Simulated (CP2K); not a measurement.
# CdPbS2 (R-3m) in CP2K: notebook

Aim: see how the results for CdPbS2 move with the level of theory and the settings. Levels: PBEsol, LDA. Tasks: band structure.

Everything below comes from runs of CP2K 2026.2. Logs are shortened: lines on timing, memory, paths and dates and some standing lists are left out, and cuts for length are marked.

## (1) Starting point

Symmetry: R-3m, No. 166, trigonal system. Conventional cell: a = 4.079 Å, b = 4.079 Å, c = 19.868 Å, α = 90.00°, β = 90.00°, γ = 120.00°. Pb (site symmetry -3m) has 6 S at 2.98 Å as nearest neighbours. Cd (site symmetry -3m) is surrounded by 6 S at 2.78 Å. Around S (site symmetry 3m) lie 3 Cd at 2.78 Å and 3 Pb at 2.98 Å.

The cell comes from a database or a generator and needn't be the stable form of this composition.

## (2) Band structure, PBEsol

File cdpbs2_bands.inp:

```
&GLOBAL
  PROJECT cdpbs2_bands
  RUN_TYPE ENERGY_FORCE
  PRINT_LEVEL LOW
&END GLOBAL
&FORCE_EVAL
  METHOD QS
  STRESS_TENSOR ANALYTICAL
  &DFT
    BASIS_SET_FILE_NAME BASIS_MOLOPT_UZH
    POTENTIAL_FILE_NAME POTENTIAL_UZH
    &MGRID
      CUTOFF 450
      REL_CUTOFF 60
      NGRIDS 5
    &END MGRID
    &QS
      METHOD GPW
      EPS_DEFAULT 1.0E-10
    &END QS
    &KPOINTS
      SCHEME MONKHORST-PACK 8 8 8
      GAMMA_CENTERED T
      SYMMETRY T
      SYMMETRY_BACKEND SPGLIB
    &END KPOINTS
    &SCF
      SCF_GUESS ATOMIC
      EPS_SCF 1.0E-6
      MAX_SCF 100
      ADDED_MOS 14
      CHOLESKY OFF
      EPS_EIGVAL 1.0E-7
      &DIAGONALIZATION ON
        ALGORITHM STANDARD
      &END DIAGONALIZATION
      &MIXING ON
        METHOD BROYDEN_MIXING
        ALPHA 0.4
        BETA 1.5
        NBUFFER 8
      &END MIXING
      &SMEAR ON
        METHOD FERMI_DIRAC
        ELECTRONIC_TEMPERATURE [K] 300.557
      &END SMEAR
    &END SCF
    &XC
      &XC_FUNCTIONAL
        &GGA_X_PBE_SOL
        &END GGA_X_PBE_SOL
        &GGA_C_PBE_SOL
        &END GGA_C_PBE_SOL
      &END XC_FUNCTIONAL
    &END XC
    &PRINT
      &KPOINTS ON
      &END KPOINTS
      &MULLIKEN ON
      &END MULLIKEN
      &MO ON
        ENERGIES T
        OCCUPATION_NUMBERS T
        &EACH
          QS_SCF 0
        &END EACH
        ADD_LAST NUMERIC
      &END MO
      &BAND_STRUCTURE
        FILE_NAME bands.bs
        ADDED_MOS 4
        &KPOINT_SET
          UNITS B_VECTOR
          NPOINTS 6
          SPECIAL_POINT GAMMA 0.00000000 0.00000000 0.00000000
          SPECIAL_POINT L 0.50000000 0.00000000 0.00000000
          SPECIAL_POINT B1 0.50000000 0.18773784 -0.18773784
        &END KPOINT_SET
        &KPOINT_SET
          UNITS B_VECTOR
          NPOINTS 6
          SPECIAL_POINT B 0.81226216 0.50000000 0.18773784
          SPECIAL_POINT Z 0.50000000 0.50000000 0.50000000
          SPECIAL_POINT GAMMA 0.00000000 0.00000000 0.00000000
          SPECIAL_POINT X 0.34386892 0.00000000 -0.34386892
        &END KPOINT_SET
        &KPOINT_SET
          UNITS B_VECTOR
          NPOINTS 6
          SPECIAL_POINT Q 0.65613108 0.34386892 0.00000000
          SPECIAL_POINT F 0.50000000 0.50000000 0.00000000
          SPECIAL_POINT P1 0.65613108 0.65613108 0.18773784
          SPECIAL_POINT Z 0.50000000 0.50000000 0.50000000
        &END KPOINT_SET
        &KPOINT_SET
          UNITS B_VECTOR
          NPOINTS 6
          SPECIAL_POINT L 0.50000000 0.00000000 0.00000000
          SPECIAL_POINT P 0.81226216 0.34386892 0.34386892
        &END KPOINT_SET
      &END BAND_STRUCTURE
    &END PRINT
  &END DFT
  &SUBSYS
    &CELL
      ABC 7.0287699713 7.0287699713 7.0287699713
      ALPHA_BETA_GAMMA 33.7319919418 33.7319919418 33.7319919418
      PERIODIC XYZ
    &END CELL
    &COORD
      Pb  9.3598206734 2.8376643909 1.7388092176
      Cd  0.0000000000 0.0000000000 0.0000000000
      S   4.8431830485 1.4683324131 0.8997363968
      S   13.8764582982 4.2069963688 2.5778820384
    &END COORD
    &KIND Pb
      BASIS_SET TZVP-MOLOPT-PBE-GTH-q4
      POTENTIAL GTH-PBE-q4
    &END KIND
    &KIND Cd
      BASIS_SET TZVP-MOLOPT-PBE-GTH-q12
      POTENTIAL GTH-PBE-q12
    &END KIND
    &KIND S
      BASIS_SET TZVP-MOLOPT-PBE-GTH-q6
      POTENTIAL GTH-PBE-q6
    &END KIND
    &PRINT
      &ATOMIC_COORDINATES ON
      &END ATOMIC_COORDINATES
      &CELL ON
      &END CELL
    &END PRINT
  &END SUBSYS
  &PRINT
    &FORCES ON
    &END FORCES
    &STRESS_TENSOR ON
    &END STRESS_TENSOR
  &END PRINT
&END FORCE_EVAL
```

Potentials or basis: POTENTIAL_UZH Pb GTH-PBE-q4, Cd GTH-PBE-q12, S GTH-PBE-q6; TZVP-MOLOPT-PBE-GTH basis.

Started as:

```
OMP_NUM_THREADS=1 mpirun -n 3 cp2k.psmp -i cdpbs2_bands.inp -o cdpbs2_bands.out
```

cdpbs2_bands.out:

```text

 CP2K| version string:                                       CP2K version 2026.2
 CP2K| Input file name                                          cdpbs2_bands.inp

 GLOBAL| Force Environment number                                              1
 GLOBAL| Basis set file name                                    BASIS_MOLOPT_UZH
 GLOBAL| Potential file name                                       POTENTIAL_UZH
 GLOBAL| MM Potential file name                                     MM_POTENTIAL
 GLOBAL| Coordinate file name                                      __STD_INPUT__
 GLOBAL| Method name                                                        CP2K
 GLOBAL| Project name                                               cdpbs2_bands
 GLOBAL| Run type                                                   ENERGY_FORCE
 GLOBAL| FFT library                                                       FFTW3
 GLOBAL| Diagonalization library                                       ScaLAPACK
 GLOBAL| Cholesky decomposition library                                ScaLAPACK
 GLOBAL| DGEMM library                                                      BLAS
 GLOBAL| Direct generalized diagonalization requested                          F
 GLOBAL| Matrix multiplication library                                 ScaLAPACK
 GLOBAL| Global print level                                                  LOW
 GLOBAL| Total number of message passing processes                             3
 GLOBAL| Number of threads for this process                                    1
 GLOBAL| CPU model name                                                  UNKNOWN

 CELL| Volume [angstrom^3]:                                            95.405894
 CELL| Vector a [angstrom]:       7.029     0.000     0.000   |a| =     7.028770
 CELL| Vector b [angstrom]:       5.845     3.903     0.000   |b| =     7.028770
 CELL| Vector c [angstrom]:       5.845     1.772     3.478   |c| =     7.028770
 CELL| Angle (b,c), alpha [degree]:                                    33.731992
 CELL| Angle (a,c), beta  [degree]:                                    33.731992
 CELL| Angle (a,b), gamma [degree]:                                    33.731992
 CELL| Numerically orthorhombic:                                              NO
 CELL| Periodicity                                                           XYZ

 CELL_REF| Volume [angstrom^3]:                                        95.405894
 CELL_REF| Vector a [angstrom     7.029     0.000     0.000   |a| =     7.028770
 CELL_REF| Vector b [angstrom     5.845     3.903     0.000   |b| =     7.028770
 CELL_REF| Vector c [angstrom     5.845     1.772     3.478   |c| =     7.028770
 CELL_REF| Angle (b,c), alpha [degree]:                                33.731992
 CELL_REF| Angle (a,c), beta  [degree]:                                33.731992
 CELL_REF| Angle (a,b), gamma [degree]:                                33.731992
 CELL_REF| Numerically orthorhombic:                                          NO
 CELL_REF| Periodicity                                                       XYZ

 GENERATE|  Preliminary Number of Bonds generated:                             0
 GENERATE|  Achieved consistency in connectivity generation.

 *******************************************************************************
 *******************************************************************************
 **            Copyright (C) by CP2K developers group (2000-2026)             **
 *******************************************************************************

 TOTAL NUMBERS AND MAXIMUM NUMBERS

  Total number of            - Atomic kinds:                                   3
                             - Atoms:                                          4
                             - Shell sets:                                     4
                             - Shells:                                        31
                             - Primitive Cartesian functions:                 17
                             - Cartesian basis functions:                     94
                             - Spherical basis functions:                     85

  Maximum angular momentum of- Orbital basis functions:                        3
                             - Local part of the GTH pseudopotential:          0
                             - Non-local part of the GTH pseudopotential:      4

 MODULE QUICKSTEP: ATOMIC COORDINATES IN ANGSTROM

   Atom Kind Element         X             Y             Z       Z(eff)     Mass
[... 93 lines left out ...]

 SCF WAVEFUNCTION OPTIMIZATION

  Step     Update method      Time    Convergence         Total energy    Change
  ------------------------------------------------------------------------------
     1 NoMix/Diag. 0.40E+00    1.8     1.48643440       -70.0397528718 -7.00E+01
     2 Broy./Diag. 0.40E+00    1.8     0.04926106       -69.6668840871  3.73E-01
[... 19 lines left out ...]
  Total charge density on r-space grids:       -0.0000000032
  Total charge density g-space grids:          -0.0000000032

  Overlap energy of the core charge distribution:               0.00000000000559
  Self energy of the core charge distribution:               -129.33175831502740
  Core Hamiltonian energy:                                     36.06217598349178
  Hartree energy:                                              35.25257136763550
  Exchange-correlation energy:                                -11.94953748912668
  Electronic entropic energy:                                  -0.00000000006864
  Fermi energy:                                                 0.18396968760684

  Total energy:                                               -69.96654845308986
  Total energy (extrapolated to T->0):                        -69.96654845305554

 MO| EIGENVALUES AND OCCUPATION NUMBERS FOR K POINT 1
 MO|
 MO|  Index      Eigenvalue [a.u.]        Eigenvalue [eV]             Occupation
 MO|      1              -0.309099              -8.411024               2.000000
 MO|      2              -0.292068              -7.947571               2.000000
 MO|      3              -0.130958              -3.563536               2.000000
 MO|      4              -0.130958              -3.563536               2.000000
 MO|      5              -0.128695              -3.501964               2.000000
 MO|      6              -0.121512              -3.306504               2.000000
[... 470 lines left out ...]
 MO|     27               0.637581              17.349452               0.000000
 MO|     28               0.678856              18.472624               0.000000
 MO| Sum:                                                              28.000000
 MO| E(Fermi):            0.183970 a.u.          5.006070 eV
 MO| Band gap:            0.105433 a.u.          2.868974 eV

 [... the levels of further k-points ...]

 !-----------------------------------------------------------------------------!
                     Mulliken Population Analysis

 #  Atom  Element  Kind  Atomic population                           Net charge
       1     Pb       1          3.297908                              0.702092
       2     Cd       2         11.187698                              0.812302
       3     S        3          6.757189                             -0.757189
       4     S        3          6.757204                             -0.757204
 # Total charge                             28.000000                 -0.000000

 !-----------------------------------------------------------------------------!

 KPOINTS| Band Structure Calculation
 KPOINTS| Number of k-point sets                                               4
 KPOINTS| Number of added MOs/bands                                            4
 KPOINTS| Number of k-points in set    1                                      13
 KPOINTS| In units of b-vector [2pi/Bohr]
 KPOINTS| Special point     1       GAMMA     0.000000     0.000000     0.000000
 KPOINTS| Special point     2           L     0.500000     0.000000     0.000000
 KPOINTS| Special point     3          B1     0.500000     0.187738    -0.187738
 KPOINTS| Number of k-points in set    2                                      19
 KPOINTS| In units of b-vector [2pi/Bohr]
 KPOINTS| Special point     1           B     0.812262     0.500000     0.187738
 KPOINTS| Special point     2           Z     0.500000     0.500000     0.500000
 KPOINTS| Special point     3       GAMMA     0.000000     0.000000     0.000000
 KPOINTS| Special point     4           X     0.343869     0.000000    -0.343869
 KPOINTS| Number of k-points in set    3                                      19
 KPOINTS| In units of b-vector [2pi/Bohr]
 KPOINTS| Special point     1           Q     0.656131     0.343869     0.000000
 KPOINTS| Special point     2           F     0.500000     0.500000     0.000000
 KPOINTS| Special point     3          P1     0.656131     0.656131     0.187738
 KPOINTS| Special point     4           Z     0.500000     0.500000     0.500000
 KPOINTS| Number of k-points in set    4                                       7
 KPOINTS| In units of b-vector [2pi/Bohr]
 KPOINTS| Special point     1           L     0.500000     0.000000     0.000000
 KPOINTS| Special point     2           P     0.812262     0.343869     0.343869

 ENERGY| Total FORCE_EVAL ( QS ) energy [hartree]            -69.966545899111651

 FORCES| Atomic forces [hartree/bohr]
 FORCES|   Atom     x               y               z               |f|
 FORCES|      1 -1.66921094E-08 -6.95171583E-09 -3.84288291E-09   1.84856869E-08
 FORCES|      2 -1.23367603E-07 -3.36178240E-08 -9.86390247E-09   1.28245936E-07
 FORCES|      3  3.27497514E-03  9.92872369E-04  6.08384865E-04   3.47582938E-03
 FORCES|      4 -3.27483509E-03 -9.92831801E-04 -6.08371159E-04   3.47568343E-03
 FORCES| Sum    -6.28423268E-12 -2.24695848E-12 -1.47747895E-12
 FORCES| Total atomic force                                       6.83544782E-12

 STRESS| Analytical stress tensor [bar]
 STRESS|                        x                   y                   z
 STRESS|      x       -1.82181462805E+04   5.56883352675E+02   3.41229755686E+02
 STRESS|      y        5.56883352675E+02  -1.98856960883E+04   1.03311156996E+02
 STRESS|      z        3.41229755686E+02   1.03311156996E+02  -1.99911483395E+04
 STRESS| 1/3 Trace                                            -1.93649969028E+04
 STRESS| Determinant                                          -7.23365482919E+12

 STRESS| Eigenvectors and eigenvalues of the analytical stress tensor [bar]
 STRESS|                        1                   2                   3
 STRESS| Eigenvalues  -2.00547081450E+04  -2.00543963848E+04  -1.79858861786E+04
 STRESS|      x          -0.327501253271      0.070785046619      0.942195524443
 STRESS|      y           0.674886634075     -0.680369722397      0.285701018536
 STRESS|      z           0.661264667326      0.729442607763      0.175050054917
```

Run time: 33 s. Hardware: 3 MPI ranks of Arm Neoverse V2, shared host.

Results:

```yaml
Free_energy: -1903.8865 eV
Pressure: -1.9 GPa
Largest_force: 0.179 eV/Å
Band_gap_on_the_k_mesh: 0.82 eV, indirect (least direct gap 0.94 eV)
Band_gap_along_the_path: 0.77 eV, indirect (least direct gap 0.94 eV)
Mulliken_charges: Pb +0.70; Cd +0.81; S -0.76 e
```

Forces on the atoms (eV/Å):
```
Pb   0.000  0.000  0.000
Cd   0.000  0.000  0.000
S    0.168  0.051  0.031
S   -0.168 -0.051 -0.031
```

Levels at the corners of the path, in eV from the valence-band top:
```tsv
point	band 10	band 11	band 12	band 13	band 14	band 15	band 16	band 17	band 18	band 19
Γ	-1.77	-1.63	-1.63	-1.15	-1.15	1.62	3.31	3.31	3.33	7.67
L	-3.33	-3.14	-2.40	-2.06	-1.34	0.77	3.25	4.27	4.59	5.99
B1	-3.84	-3.72	-2.47	-2.30	-1.01	1.21	3.05	4.27	4.37	6.64
B	-3.84	-3.72	-2.47	-2.30	-1.01	1.21	3.05	4.27	4.37	6.64
Z	-1.51	-1.51	-1.34	-1.34	-0.05	0.89	3.98	3.98	4.15	5.30
Γ	-1.77	-1.63	-1.63	-1.15	-1.15	1.62	3.31	3.31	3.33	7.67
X	-4.21	-3.35	-2.88	-2.12	-0.97	1.53	2.73	4.27	4.34	6.66
Q	-4.21	-3.35	-2.88	-2.12	-0.97	1.53	2.73	4.27	4.34	6.66
F	-3.59	-3.01	-3.00	-1.17	-1.12	1.24	3.15	3.32	3.49	4.65
P1	-3.66	-2.92	-2.61	-1.71	-1.28	1.74	2.26	3.37	4.36	5.01
Z	-1.51	-1.51	-1.34	-1.34	-0.05	0.89	3.98	3.98	4.15	5.30
L	-3.33	-3.14	-2.40	-2.06	-1.34	0.77	3.25	4.27	4.59	5.99
P	-3.66	-2.92	-2.61	-1.71	-1.28	1.74	2.26	3.37	4.36	5.01
```

Caveat: Mulliken charges move with the basis; the potentials were made for another functional, which shifts forces and pressure; spin-orbit coupling is left out, which as a rule narrows the gap of such compounds by several tenths of an eV; the basis of atomic orbitals isn't converged, which shifts pressures, moduli and gaps.

## (3) Band structure, LDA

Changes to cdpbs2_bands.inp since step 2:

```diff
@@ -10,3 +10,3 @@
     BASIS_SET_FILE_NAME BASIS_MOLOPT_UZH
-    POTENTIAL_FILE_NAME POTENTIAL_UZH
+    POTENTIAL_FILE_NAME GTH_POTENTIALS
     &MGRID
@@ -14,3 +14,3 @@
       REL_CUTOFF 60
-      NGRIDS 5
+      NGRIDS 4
     &END MGRID
@@ -44,3 +44,3 @@
         METHOD FERMI_DIRAC
-        ELECTRONIC_TEMPERATURE [K] 300.557
+        ELECTRONIC_TEMPERATURE 1160.45
       &END SMEAR
@@ -49,6 +49,6 @@
       &XC_FUNCTIONAL
-        &GGA_X_PBE_SOL
-        &END GGA_X_PBE_SOL
-        &GGA_C_PBE_SOL
-        &END GGA_C_PBE_SOL
+        &LDA_X
+        &END LDA_X
+        &LDA_C_PW
+        &END LDA_C_PW
       &END XC_FUNCTIONAL
@@ -70,6 +70,6 @@
         FILE_NAME bands.bs
-        ADDED_MOS 4
+        ADDED_MOS 2
         &KPOINT_SET
           UNITS B_VECTOR
-          NPOINTS 6
+          NPOINTS 8
           SPECIAL_POINT GAMMA 0.00000000 0.00000000 0.00000000
@@ -80,3 +80,3 @@
           UNITS B_VECTOR
-          NPOINTS 6
+          NPOINTS 8
           SPECIAL_POINT B 0.81226216 0.50000000 0.18773784
@@ -88,3 +88,3 @@
           UNITS B_VECTOR
-          NPOINTS 6
+          NPOINTS 8
           SPECIAL_POINT Q 0.65613108 0.34386892 0.00000000
@@ -96,3 +96,3 @@
           UNITS B_VECTOR
-          NPOINTS 6
+          NPOINTS 8
           SPECIAL_POINT L 0.50000000 0.00000000 0.00000000
@@ -105,4 +105,5 @@
     &CELL
-      ABC 7.0287699713 7.0287699713 7.0287699713
-      ALPHA_BETA_GAMMA 33.7319919418 33.7319919418 33.7319919418
+      A 7.0287699713 0.0000000000 0.0000000000
+      B 5.8454356877 3.9031383437 0.0000000000
+      C 5.8454356877 1.7721904382 3.4776184352
       PERIODIC XYZ
@@ -117,3 +118,3 @@
       BASIS_SET TZVP-MOLOPT-PBE-GTH-q4
-      POTENTIAL GTH-PBE-q4
+      POTENTIAL GTH-PADE-q4
     &END KIND
@@ -121,3 +122,3 @@
       BASIS_SET TZVP-MOLOPT-PBE-GTH-q12
-      POTENTIAL GTH-PBE-q12
+      POTENTIAL GTH-PADE-q12
     &END KIND
@@ -125,3 +126,3 @@
       BASIS_SET TZVP-MOLOPT-PBE-GTH-q6
-      POTENTIAL GTH-PBE-q6
+      POTENTIAL GTH-PADE-q6
     &END KIND
@@ -132,2 +133,4 @@
       &END CELL
+      &SYMMETRY ON
+      &END SYMMETRY
     &END PRINT
```

Potentials or basis: GTH_POTENTIALS Pb GTH-PADE-q4, Cd GTH-PADE-q12, S GTH-PADE-q6; TZVP-MOLOPT-PBE-GTH basis.

Started as:

```
OMP_NUM_THREADS=1 mpirun -n 3 cp2k.psmp -i cdpbs2_bands.inp -o cdpbs2_bands.out
```

Wall time 32 s (3 MPI ranks of Arm Neoverse V2, shared host).

It converged, with:

| Property | Result |
| --- | --- |
| Free energy | -1911.8318 eV |
| Pressure | -5.7 GPa |
| Largest force | 0.006 eV/Å |
| Band gap on the k mesh | 0.75 eV, indirect (least direct gap 0.91 eV) |
| Band gap along the path | 0.70 eV, indirect (least direct gap 0.91 eV) |
| Mulliken charges | Pb +0.67; Cd +0.61; S -0.64 e |

Forces in eV/Å, atoms in the order of the input:
```
Pb   0.000  0.000  0.000
Cd   0.000  0.000  0.000
S   -0.005 -0.002 -0.001
S    0.005  0.002  0.001
```

Stress tensor (GPa, compression positive):
```
-5.65  0.04  0.02
 0.04 -5.77  0.01
 0.02  0.01 -5.78
```

Levels at the corners of the path, in eV from the valence-band top:
| point | band 10 | band 11 | band 12 | band 13 | band 14 | band 15 | band 16 | band 17 | band 18 | band 19 |
| --- | --- | --- | --- | --- | --- | --- | --- | --- | --- | --- |
| Γ | -1.66 | -1.50 | -1.50 | -1.02 | -1.02 | 1.68 | 3.16 | 3.16 | 3.25 | 7.44 |
| L | -3.21 | -3.02 | -2.27 | -1.95 | -1.31 | 0.70 | 3.26 | 4.08 | 4.70 | 5.88 |
| B1 | -3.71 | -3.60 | -2.36 | -2.19 | -0.98 | 1.18 | 3.03 | 4.18 | 4.31 | 6.69 |
| B | -3.71 | -3.60 | -2.36 | -2.19 | -0.98 | 1.18 | 3.03 | 4.18 | 4.31 | 6.69 |
| Z | -1.38 | -1.38 | -1.21 | -1.21 | -0.05 | 0.86 | 3.74 | 3.74 | 4.21 | 5.17 |
| Γ | -1.66 | -1.50 | -1.50 | -1.02 | -1.02 | 1.68 | 3.16 | 3.16 | 3.25 | 7.44 |
| X | -4.07 | -3.22 | -2.77 | -1.99 | -0.95 | 1.52 | 2.69 | 4.17 | 4.29 | 6.76 |
| Q | -4.07 | -3.22 | -2.77 | -1.99 | -0.95 | 1.52 | 2.69 | 4.17 | 4.29 | 6.76 |
| F | -3.63 | -2.87 | -2.87 | -1.04 | -0.99 | 1.29 | 3.02 | 3.20 | 3.45 | 4.82 |
| P1 | -3.62 | -2.79 | -2.54 | -1.59 | -1.15 | 1.78 | 2.20 | 3.23 | 4.40 | 5.06 |
| Z | -1.38 | -1.38 | -1.21 | -1.21 | -0.05 | 0.86 | 3.74 | 3.74 | 4.21 | 5.17 |
| L | -3.21 | -3.02 | -2.27 | -1.95 | -1.31 | 0.70 | 3.26 | 4.08 | 4.70 | 5.88 |
| P | -3.62 | -2.79 | -2.54 | -1.59 | -1.15 | 1.78 | 2.20 | 3.23 | 4.40 | 5.06 |

Caveat: Mulliken charges move with the basis; spin-orbit coupling is left out, which as a rule narrows the gap of such compounds by several tenths of an eV; the basis of atomic orbitals isn't converged, which shifts pressures, moduli and gaps.
